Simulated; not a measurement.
# HfO2: In on a Hf site

Aim: put In on a Hf site into a supercell of HfO2, relax it, and see where its spin, its levels and any extra charge sit.

Program: an electronic-structure code. Level of theory: DFT PBE, scalar-relativistic, plane waves, PAW. These are calculated values, not measurements.

## 1. The starting structure

It takes space group P2_12_12 (No. 18, orthorhombic). The conventional cell has a = 5.080 Å, b = 5.165 Å, c = 4.891 Å, α = 90.00°, β = 90.00°, γ = 90.00°. Hf (site symmetry 1) has 7 O at 1.99 to 2.25 Å as nearest neighbours. O (site symmetry 2) has 4 Hf at 2.16 to 2.18 Å as nearest neighbours. Around O (site symmetry 2) lie 4 Hf at 2.13 to 2.15 Å. O (site symmetry 1) has 3 Hf at 1.99 to 2.25 Å as nearest neighbours.

Structure file:

```cif
data_structure
_symmetry_space_group_name_H-M 'P2_12_12'
_symmetry_Int_Tables_number 18
_cell_length_a 5.0803
_cell_length_b 5.1649
_cell_length_c 4.8909
_cell_angle_alpha 90.000
_cell_angle_beta 90.000
_cell_angle_gamma 90.000
_cell_volume 128.33
loop_
_atom_site_label
_atom_site_type_symbol
_atom_site_symmetry_multiplicity
_atom_site_Wyckoff_symbol
_atom_site_fract_x
_atom_site_fract_y
_atom_site_fract_z
_atom_site_occupancy
Hf1 Hf 4 c 0.27741 0.28180 0.72793 1
O1 O 2 a 0.50000 0.50000 0.42438 1
O2 O 2 b 0.50000 0.00000 0.51095 1
O3 O 4 c 0.31318 0.66365 0.89546 1
```

The runs take a perfect supercell of 48 atoms; the defect goes to fractional position (0.005, 0.003, 0.280).

## 2. The perfect supercell

The input, input.yaml:

```yaml
crystal:
  lattice:
    - [-5.080319, 5.164867, 4.890884]
    - [5.080319, -5.164867, 4.890884]
    - [5.080319, 5.164867, -4.890884]
  atoms:
    - { symbol: Hf, position: [0.004866, 0.002671, 0.279604] }
    - { symbol: Hf, position: [0.504866, 0.502671, 0.279604] }
    - { symbol: Hf, position: [0.504866, 0.002671, 0.779604] }
    - { symbol: Hf, position: [0.004866, 0.502671, 0.779604] }
    - { symbol: Hf, position: [0.745134, 0.024739, 0.497805] }
    - { symbol: Hf, position: [0.245134, 0.524739, 0.497805] }
    - { symbol: Hf, position: [0.245134, 0.024739, 0.997805] }
    - { symbol: Hf, position: [0.745134, 0.524739, 0.997805] }
    - { symbol: Hf, position: [0.723066, 0.225261, 0.220396] }
    - { symbol: Hf, position: [0.223066, 0.725261, 0.220396] }
    - { symbol: Hf, position: [0.223066, 0.225261, 0.720396] }
    - { symbol: Hf, position: [0.723066, 0.725261, 0.720396] }
    - { symbol: Hf, position: [0.026934, 0.247329, 0.002195] }
    - { symbol: Hf, position: [0.526934, 0.747329, 0.002195] }
    - { symbol: Hf, position: [0.526934, 0.247329, 0.502195] }
    - { symbol: Hf, position: [0.026934, 0.747329, 0.502195] }
    - { symbol: O, position: [0.962188, 0.462188, 0.0] }
    - { symbol: O, position: [0.462188, 0.962188, 0.0] }
    - { symbol: O, position: [0.462188, 0.462188, 0.5] }
    - { symbol: O, position: [0.962188, 0.962188, 0.5] }
    - { symbol: O, position: [0.287812, 0.287812, 0.0] }
    - { symbol: O, position: [0.787812, 0.787812, 0.0] }
    - { symbol: O, position: [0.787812, 0.287812, 0.5] }
    - { symbol: O, position: [0.287812, 0.787812, 0.5] }
    - { symbol: O, position: [0.755473, 0.005473, 0.25] }
    - { symbol: O, position: [0.255473, 0.505473, 0.25] }
    - { symbol: O, position: [0.255473, 0.005473, 0.75] }
    - { symbol: O, position: [0.755473, 0.505473, 0.75] }
    - { symbol: O, position: [0.494527, 0.244527, 0.25] }
    - { symbol: O, position: [0.994527, 0.744527, 0.25] }
    - { symbol: O, position: [0.994527, 0.244527, 0.75] }
    - { symbol: O, position: [0.494527, 0.744527, 0.75] }
    - { symbol: O, position: [0.279557, 0.104325, 0.488417] }
    - { symbol: O, position: [0.779557, 0.604325, 0.488417] }
    - { symbol: O, position: [0.779557, 0.104325, 0.988417] }
    - { symbol: O, position: [0.279557, 0.604325, 0.988417] }
    - { symbol: O, position: [0.970443, 0.45886, 0.324768] }
    - { symbol: O, position: [0.470443, 0.95886, 0.324768] }
    - { symbol: O, position: [0.470443, 0.45886, 0.824768] }
    - { symbol: O, position: [0.970443, 0.95886, 0.824768] }
    - { symbol: O, position: [0.615908, 0.29114, 0.011583] }
    - { symbol: O, position: [0.115908, 0.79114, 0.011583] }
    - { symbol: O, position: [0.115908, 0.29114, 0.511583] }
    - { symbol: O, position: [0.615908, 0.79114, 0.511583] }
    - { symbol: O, position: [0.134092, 0.145675, 0.175232] }
    - { symbol: O, position: [0.634092, 0.645675, 0.175232] }
    - { symbol: O, position: [0.634092, 0.145675, 0.675232] }
    - { symbol: O, position: [0.134092, 0.645675, 0.675232] }
basis:
  ecutwfc: 420
  fft_grid_basis: typed
kpoints:
  mp_grid: { grid: [2, 2, 2] }
hamiltonian:
  xc: pbe
  pseudopotentials: { kind: paw }
scf:
  occupations: { method: gaussian, width: 0.05 }
output:
  forces: true
  stress: false
  eigenvalues: true
  bader: false
  write_density: true
  volumetric_format: npy
```

Command:

```console
> dft run input.yaml --threads 4 --pin off --max-ram 10240MiB --backend cpu --events-out ev --progress --plain --runs-dir out
```

The log of the run (excerpt; [...] marks lines left out):

```text
Warning: the atoms were moved onto the symmetric positions of the space group found under crystal.symmetry.tolerance 1.0e-5 (fractional; no operation is sought that the atoms, as they stand in a round, miss by more than twice it, and no atom is moved by as much as it), and the run uses [...]
Warning: RAYON_NUM_THREADS=4 ignored (pool sized by the plan → 4); use --threads N
[...]
Pseudopotentials: kind: paw
Pseudopotential: Hf, paw, valence charge 26, recommended cutoff 420 eV (normal), Hf.paw
Pseudopotential: O, paw, valence charge 6, recommended cutoff 420 eV (normal), O.paw
Functional definition: PBE
[...]
Crystal: 48 atoms, lattice volume = 513.331 Å³
Basis set: ecut = 420 eV, 10089 PW (Γ), exchange–correlation on 120×120×120 points (8 copies of the dense FFT grid, shifted against one another)
[...]
SCF iter   1: F=—  HF=-269781.994515 eV  |F-HF|=—  |Δ(HF+E_count)|=         —  Δρ=3.89e-3  dr2=3.76e-2  ethr=1.77e-3  ⟨swp⟩=5.0  Hψ=5600  notcnv=0  defer=134
[...]
SCF iter   9: F=-269781.996987 eV  HF=-269781.996987 eV  |F-HF|=6.87e-9  |Δ(HF+E_count)|=   5.50e-8  Δρ=1.66e-6  dr2=1.03e-8  ethr=1.64e-11  ⟨swp⟩=9.6  Hψ=7143  notcnv=0
[...]
SCF converged after 9 iterations
Free energy (F): -269781.996987 eV
[...]
E sigma→0 (E₀):  -269781.996987 eV
Fermi energy:    17.810033 eV
[...]
--- Forces (eV/Å), atoms counted from 1 ---
  atom   1  Hf    -0.06655766    -0.06320011     0.03881572
  atom   2  Hf    -0.06655766    -0.06320011     0.03881572
  atom   3  Hf    -0.06655766    -0.06320011     0.03881572
  atom   4  Hf    -0.06655766    -0.06320011     0.03881572
  atom   5  Hf    -0.06655766     0.06320011    -0.03881572
  atom   6  Hf    -0.06655766     0.06320011    -0.03881572
  atom   7  Hf    -0.06655766     0.06320011    -0.03881572
  atom   8  Hf    -0.06655766     0.06320011    -0.03881572
[...]
--- Band table (eV; the first three rows and the last of 5) ---
[...]
```

Wall time 6.4 s (4 threads of AMD EPYC 9R45 (Zen 5), shared host); peak memory 3.7 GiB.

## 3. Relaxing the defect cell


Changes to input.yaml since step 2:

```diff
@@ -6,3 +6,3 @@
   atoms:
-    - { symbol: Hf, position: [0.004866, 0.002671, 0.279604] }
+    - { symbol: In, position: [-0.0017461473, 7.49313e-05, 0.2768278968], spin: 0.5 }
     - { symbol: Hf, position: [0.504866, 0.502671, 0.279604] }
@@ -16,3 +16,3 @@
     - { symbol: Hf, position: [0.223066, 0.725261, 0.220396] }
-    - { symbol: Hf, position: [0.223066, 0.225261, 0.720396] }
+    - { symbol: Hf, position: [0.2247833266, 0.228519986, 0.7229429259] }
     - { symbol: Hf, position: [0.723066, 0.725261, 0.720396] }
@@ -25,8 +25,8 @@
     - { symbol: O, position: [0.462188, 0.462188, 0.5] }
-    - { symbol: O, position: [0.962188, 0.962188, 0.5] }
+    - { symbol: O, position: [0.9567527108, 0.9564708557, 0.4973768711], spin: 0.5 }
     - { symbol: O, position: [0.287812, 0.287812, 0.0] }
-    - { symbol: O, position: [0.787812, 0.787812, 0.0] }
+    - { symbol: O, position: [0.7868832395, 0.7844506903, 0.0022194077], spin: 0.5 }
     - { symbol: O, position: [0.787812, 0.287812, 0.5] }
     - { symbol: O, position: [0.287812, 0.787812, 0.5] }
-    - { symbol: O, position: [0.755473, 0.005473, 0.25] }
+    - { symbol: O, position: [0.7572426375, 0.0007510763, 0.2471410581], spin: 0.5 }
     - { symbol: O, position: [0.255473, 0.505473, 0.25] }
@@ -35,6 +35,6 @@
     - { symbol: O, position: [0.494527, 0.244527, 0.25] }
-    - { symbol: O, position: [0.994527, 0.744527, 0.25] }
+    - { symbol: O, position: [0.9956788129, 0.7471002492, 0.2533304226], spin: 0.5 }
     - { symbol: O, position: [0.994527, 0.244527, 0.75] }
     - { symbol: O, position: [0.494527, 0.744527, 0.75] }
-    - { symbol: O, position: [0.279557, 0.104325, 0.488417] }
+    - { symbol: O, position: [0.2772671591, 0.1054833723, 0.4833722365], spin: 0.5 }
     - { symbol: O, position: [0.779557, 0.604325, 0.488417] }
@@ -47,9 +47,11 @@
     - { symbol: O, position: [0.615908, 0.29114, 0.011583] }
-    - { symbol: O, position: [0.115908, 0.79114, 0.011583] }
-    - { symbol: O, position: [0.115908, 0.29114, 0.511583] }
+    - { symbol: O, position: [0.1155428953, 0.7954084335, 0.0149187145] }
+    - { symbol: O, position: [0.1187121865, 0.3001930207, 0.5140701741] }
     - { symbol: O, position: [0.615908, 0.79114, 0.511583] }
-    - { symbol: O, position: [0.134092, 0.145675, 0.175232] }
-    - { symbol: O, position: [0.634092, 0.645675, 0.175232] }
+    - { symbol: O, position: [0.1363793639, 0.1518404888, 0.1770608043], spin: 0.5 }
+    - { symbol: O, position: [0.6347971043, 0.6498898377, 0.1820807936] }
     - { symbol: O, position: [0.634092, 0.145675, 0.675232] }
     - { symbol: O, position: [0.134092, 0.645675, 0.675232] }
+magnetization:
+  spin_polarized: true
 basis:
@@ -67,5 +69,10 @@
   stress: false
-  eigenvalues: true
+  eigenvalues: false
   bader: false
-  write_density: true
+  write_density: false
   volumetric_format: npy
+  populations: true
+relax:
+  adjacent_minimum: "off"
+  max_steps: 30
+  f_tol: 0.05
```

Command:

```console
> dft run input.yaml --threads 4 --pin off --max-ram 10240MiB --backend cpu --events-out ev --progress --plain --runs-dir out
```

The log of the run:

```text
settings of this run that can trade accuracy for cost: output.eigenvalues: false. Do not mix this run's numbers with those of runs without the same settings; the input reference describes each key
Warning: RAYON_NUM_THREADS=4 ignored (pool sized by the plan → 4); use --threads N
Engine: dft, x86_64-unknown-linux-gnu
Pseudopotentials: kind: paw
Pseudopotential: In, paw, valence charge 13, recommended cutoff 420 eV (normal), In.paw
Pseudopotential: Hf, paw, valence charge 26, recommended cutoff 420 eV (normal), Hf.paw
Pseudopotential: O, paw, valence charge 6, recommended cutoff 420 eV (normal), O.paw
Functional definition: PBE
  parameter kappa = 0.804
  parameter beta = 0.06672455060314922
  exchange = pbe_x(kappa = kappa, mu = beta*pi^2/3)
  correlation = pbe_c(beta = beta)
Crystal: 48 atoms, lattice volume = 513.331 Å³
Basis set: ecut = 420 eV, 10089 PW (Γ), exchange–correlation on 120×120×120 points (8 copies of the dense FFT grid, shifted against one another)
Bands: 360, of which v1, the nominal top of the filled ones, is band 298 counted from 1 (297 counted from 0)
Symmetry: 1 space group operations
Space group: P1 (ITA 1), of the structure as read, at distance tolerance 8.0e-5 Å
Magnetic group: BNS 1.1 (UNI 1), of the structure as read, at distance tolerance 8.0e-5 Å
k-points: 8
Non-local potential: In, projectors of the file, l = 0: 2, l = 1: 2, l = 2: 2, l = 3: 2
Non-local potential: Hf, projectors of the file, l = 0: 3, l = 1: 2, l = 2: 2, l = 3: 3
Non-local potential: O, projectors of the file, l = 0: 2, l = 1: 2, l = 2: 1
PAW form: soft (Blöchl's): semilocal exchange-correlation on the pseudo side does not see the compensation charge
PAW one-centre angular grid: In, 590 points (default); XC on 64 Gauss nodes
PAW one-centre angular grid: Hf, 590 points (default); XC on 64 Gauss nodes
PAW one-centre angular grid: O, 110 points (default); XC on 64 Gauss nodes
Initial density: superposition of atomic densities (chi_scale 0.1, normalization cell, long waves kept (reshape's long-wave potential 0.23 eV rms))
Starting moments: Σ|m| = 3.5 μB on 7 of 48 sites
Initial wavefunctions: pseudopotential atomic-orbital guess
Functional: x = pbe(κ = 0.804, μ = 0.2195149727645171), c = pbe(β = 0.06672455060314922)
SCF iter   1: F=—  HF=-259657.953799 eV  |F-HF|=—  |Δ(HF+E_count)|=         —  Δρ=5.33e-2 (↑5.33e-2 ↓4.72e-2)  dr2=6.41e1  dr2_m=5.21e-1  M=1.000 μB ∫|m|=1.710 μB  β_m=0.30  ethr=3.10e-3  ⟨swp⟩=5.1  Hψ=17295  notcnv=0  defer=330
Mixer restart at iter 1: flushing history
preconditioner: auto → Kerker (q_TF=auto, 2.796 Å⁻¹)  [metal: Δε(μ)=0.034 eV  Ē_g=18.790 eV  σ=0.050 eV  W_gap=0.37  n_scr=192 (ndim 8)  ℏωp=39.0 eV  f_vac=0.000  D(μ)=7.20/eV (n_scr^D=42)]
spin=Collinear: Kerker preconditioning applied to the charge; magnetization (m = ρ↑ − ρ↓) channel mixes plain (no charge-response kernel on spin).
SCF iter   2: F=—  HF=-259649.089542 eV  |F-HF|=—  |Δ(HF+E_count)|=    8.86e0  Δρ=3.42e-2 (↑3.42e-2 ↓3.18e-2)  dr2=3.10e1  dr2_m=3.26e-1  M=1.000 μB ∫|m|=1.489 μB  β_m=0.53  ethr=3.10e-3  ⟨swp⟩=3.0  Hψ=10989  notcnv=0  defer=887
SCF iter   3: F=—  HF=-259649.122298 eV  |F-HF|=—  |Δ(HF+E_count)|=   3.28e-2  Δρ=1.54e-2 (↑1.31e-2 ↓1.54e-2)  dr2=6.58e0  dr2_m=7.22e-2  M=1.000 μB ∫|m|=1.215 μB  β_m=0.59  ethr=3.10e-3  ⟨swp⟩=2.1  Hψ=7229  notcnv=0  defer=886
SCF iter   4: F=—  HF=-259650.228920 eV  |F-HF|=—  |Δ(HF+E_count)|=    1.11e0  Δρ=7.06e-3 (↑6.05e-3 ↓7.06e-3)  dr2=1.26e0  dr2_m=3.12e-2  M=1.000 μB ∫|m|=1.140 μB  β_m=0.65  ethr=1.11e-3  ⟨swp⟩=2.0  Hψ=11332  notcnv=0  defer=890
SCF iter   5: F=—  HF=-259650.169157 eV  |F-HF|=—  |Δ(HF+E_count)|=   5.98e-2  Δρ=3.70e-3 (↑3.27e-3 ↓3.70e-3)  dr2=3.72e-1  dr2_m=9.79e-3  M=0.977 μB ∫|m|=1.095 μB  β_m=0.83  ethr=2.12e-4  ⟨swp⟩=2.1  Hψ=9246  notcnv=0  defer=888
SCF iter   6: F=—  HF=-259650.186241 eV  |F-HF|=—  |Δ(HF+E_count)|=   1.71e-2  Δρ=4.47e-3 (↑2.22e-3 ↓4.47e-3)  dr2=3.10e-1  dr2_m=1.22e-2  M=0.990 μB ∫|m|=1.100 μB  β_m=0.70  ethr=6.24e-5  ⟨swp⟩=2.2  Hψ=10412  notcnv=0  defer=888
[... 120 lines left out ...]
    - { symbol: O, position: [0.4571953648332068, 0.4579100061559943, 0.49837919647587126] }
    - { symbol: O, position: [0.9586062967650513, 0.9594870317526053, 0.5048937116073723] }
    - { symbol: O, position: [0.2899993887627095, 0.2901539427741452, -8.136545535897955e-5] }
    - { symbol: O, position: [0.783945427195144, 0.7841545043007407, -0.0069494257576125686] }
    - { symbol: O, position: [0.7900015188447868, 0.28890008552302915, 0.49921644234771323] }
    - { symbol: O, position: [0.289381863855264, 0.7914477710398087, 0.4998430504879698] }
    - { symbol: O, position: [0.7476704562291843, 0.0018957478248112225, 0.24905173539332354] }
    - { symbol: O, position: [0.25395810173250494, 0.5052598696289681, 0.2494293316552005] }
    - { symbol: O, position: [0.25253963998295337, 0.0035978666294931017, 0.7513158357368066] }
    - { symbol: O, position: [0.7534020835399298, 0.5013759611576306, 0.7476841024422687] }
    - { symbol: O, position: [0.49785566397961245, 0.24681121972133901, 0.24968611032817786] }
    - { symbol: O, position: [0.995106702750088, 0.740855392317989, 0.24938858468305838] }
    - { symbol: O, position: [0.993189998887513, 0.2429311145990534, 0.7506678863044358] }
    - { symbol: O, position: [0.4948931367434698, 0.7468645778030034, 0.7487464399270611] }
    - { symbol: O, position: [0.2901024747384484, 0.11311110042155288, 0.5078553689268193] }
    - { symbol: O, position: [0.7793526419558563, 0.6038509249823638, 0.492284343946785] }
    - { symbol: O, position: [0.78002969621367, 0.10383955127546873, 0.9914941906772263] }
    - { symbol: O, position: [0.27966097573598353, 0.6024974600495272, 0.989859094695655] }
    - { symbol: O, position: [0.9702092080675548, 0.4598896622118184, 0.32345254701482024] }
    - { symbol: O, position: [0.4660649284809779, 0.9627725052206266, 0.3233952182788189] }
    - { symbol: O, position: [0.4730508361593585, 0.4651909607934953, 0.8281765238863168] }
    - { symbol: O, position: [0.9690084198708842, 0.9618608754615559, 0.8265720883530243] }
    - { symbol: O, position: [0.6117446224221076, 0.2877589727871179, 0.006260094119476339] }
    - { symbol: O, position: [0.11062650696260645, 0.7856855046932472, 0.004222670250333127] }
    - { symbol: O, position: [0.11972759015606807, 0.306292564868033, 0.5285814765261054] }
    - { symbol: O, position: [0.6103238288778461, 0.7865384650279151, 0.5069708986057652] }
    - { symbol: O, position: [0.14342601194081536, 0.14920585305565007, 0.1714488228092826] }
    - { symbol: O, position: [0.637495474414526, 0.645221502769169, 0.17656187573581006] }
    - { symbol: O, position: [0.6397662579036811, 0.14454351645836072, 0.6754254724502713] }
    - { symbol: O, position: [0.13714033010605636, 0.6508276809614776, 0.6765499363121942] }
--- Löwdin populations: 48 sites ---
  site symbol       q [e]    m [muB]
     0     In     11.8995    -0.0048
     1     Hf     24.5960    -0.0032
     2     Hf     24.5914    -0.0018
     3     Hf     24.5904    -0.0022
     4     Hf     24.5865    -0.0032
     5     Hf     24.6027    -0.0033
     6     Hf     24.5900    -0.0096
     7     Hf     24.5841    -0.0038
     8     Hf     24.5891    -0.0015
     9     Hf     24.5886    -0.0014
    10     Hf     24.5952    -0.0039
    11     Hf     24.5893    -0.0036
    12     Hf     24.5922    -0.0094
    13     Hf     24.5855    -0.0038
    14     Hf     24.5981    -0.0030
    15     Hf     24.5893    -0.0040
    16      O      6.6526     0.0065
    17      O      6.6540     0.0061
    18      O      6.6519     0.0301
    19      O      6.6649     0.0537
    20      O      6.6558     0.0036
    21      O      6.6673     0.0096
    22      O      6.6530     0.0042
    23      O      6.6531     0.0037
    24      O      6.6395     0.0053
    25      O      6.6176     0.0064
    26      O      6.6148     0.0035
    27      O      6.6151     0.0037
    28      O      6.6167     0.0053
    29      O      6.6380     0.0069
    30      O      6.6123     0.0041
    31      O      6.6143     0.0030
    32      O      6.6700     0.0208
    33      O      6.6642     0.0174
    34      O      6.6592     0.0097
    35      O      6.6662     0.0112
    36      O      6.6655     0.0151
    37      O      6.6657     0.0129
    38      O      6.6482     0.0571
    39      O      6.6184     0.1809
    40      O      6.6663     0.0091
    41      O      6.6574     0.0149
    42      O      6.6619     0.0203
    43      O      6.6647     0.0150
    44      O      6.6496     0.2140
    45      O      6.6447     0.0599
    46      O      6.6590     0.0178
    47      O      6.6583     0.0211
  spilling = 0.002507 (of n_electrons = 595.000000)
settings of this run that can trade accuracy for cost: output.eigenvalues: false. Do not mix this run's numbers with those of runs without the same settings; the input reference describes each key
```

Wall time 3.8 min (4 threads of AMD EPYC 9R45 (Zen 5), shared host); peak memory 4.8 GiB.

| step | energy from step 1 (eV) | largest force component (eV/Å) |
| --- | --- | --- |
| 1 | 0.000 | 1.686 |
| 2 | -0.486 | 0.518 |
| 3 | -0.521 | 0.614 |
| 4 | -0.591 | 0.154 |
| 5 | -0.595 | 0.081 |
| 6 | -0.597 | 0.014 |

(Part 1 of 3 ends here.)
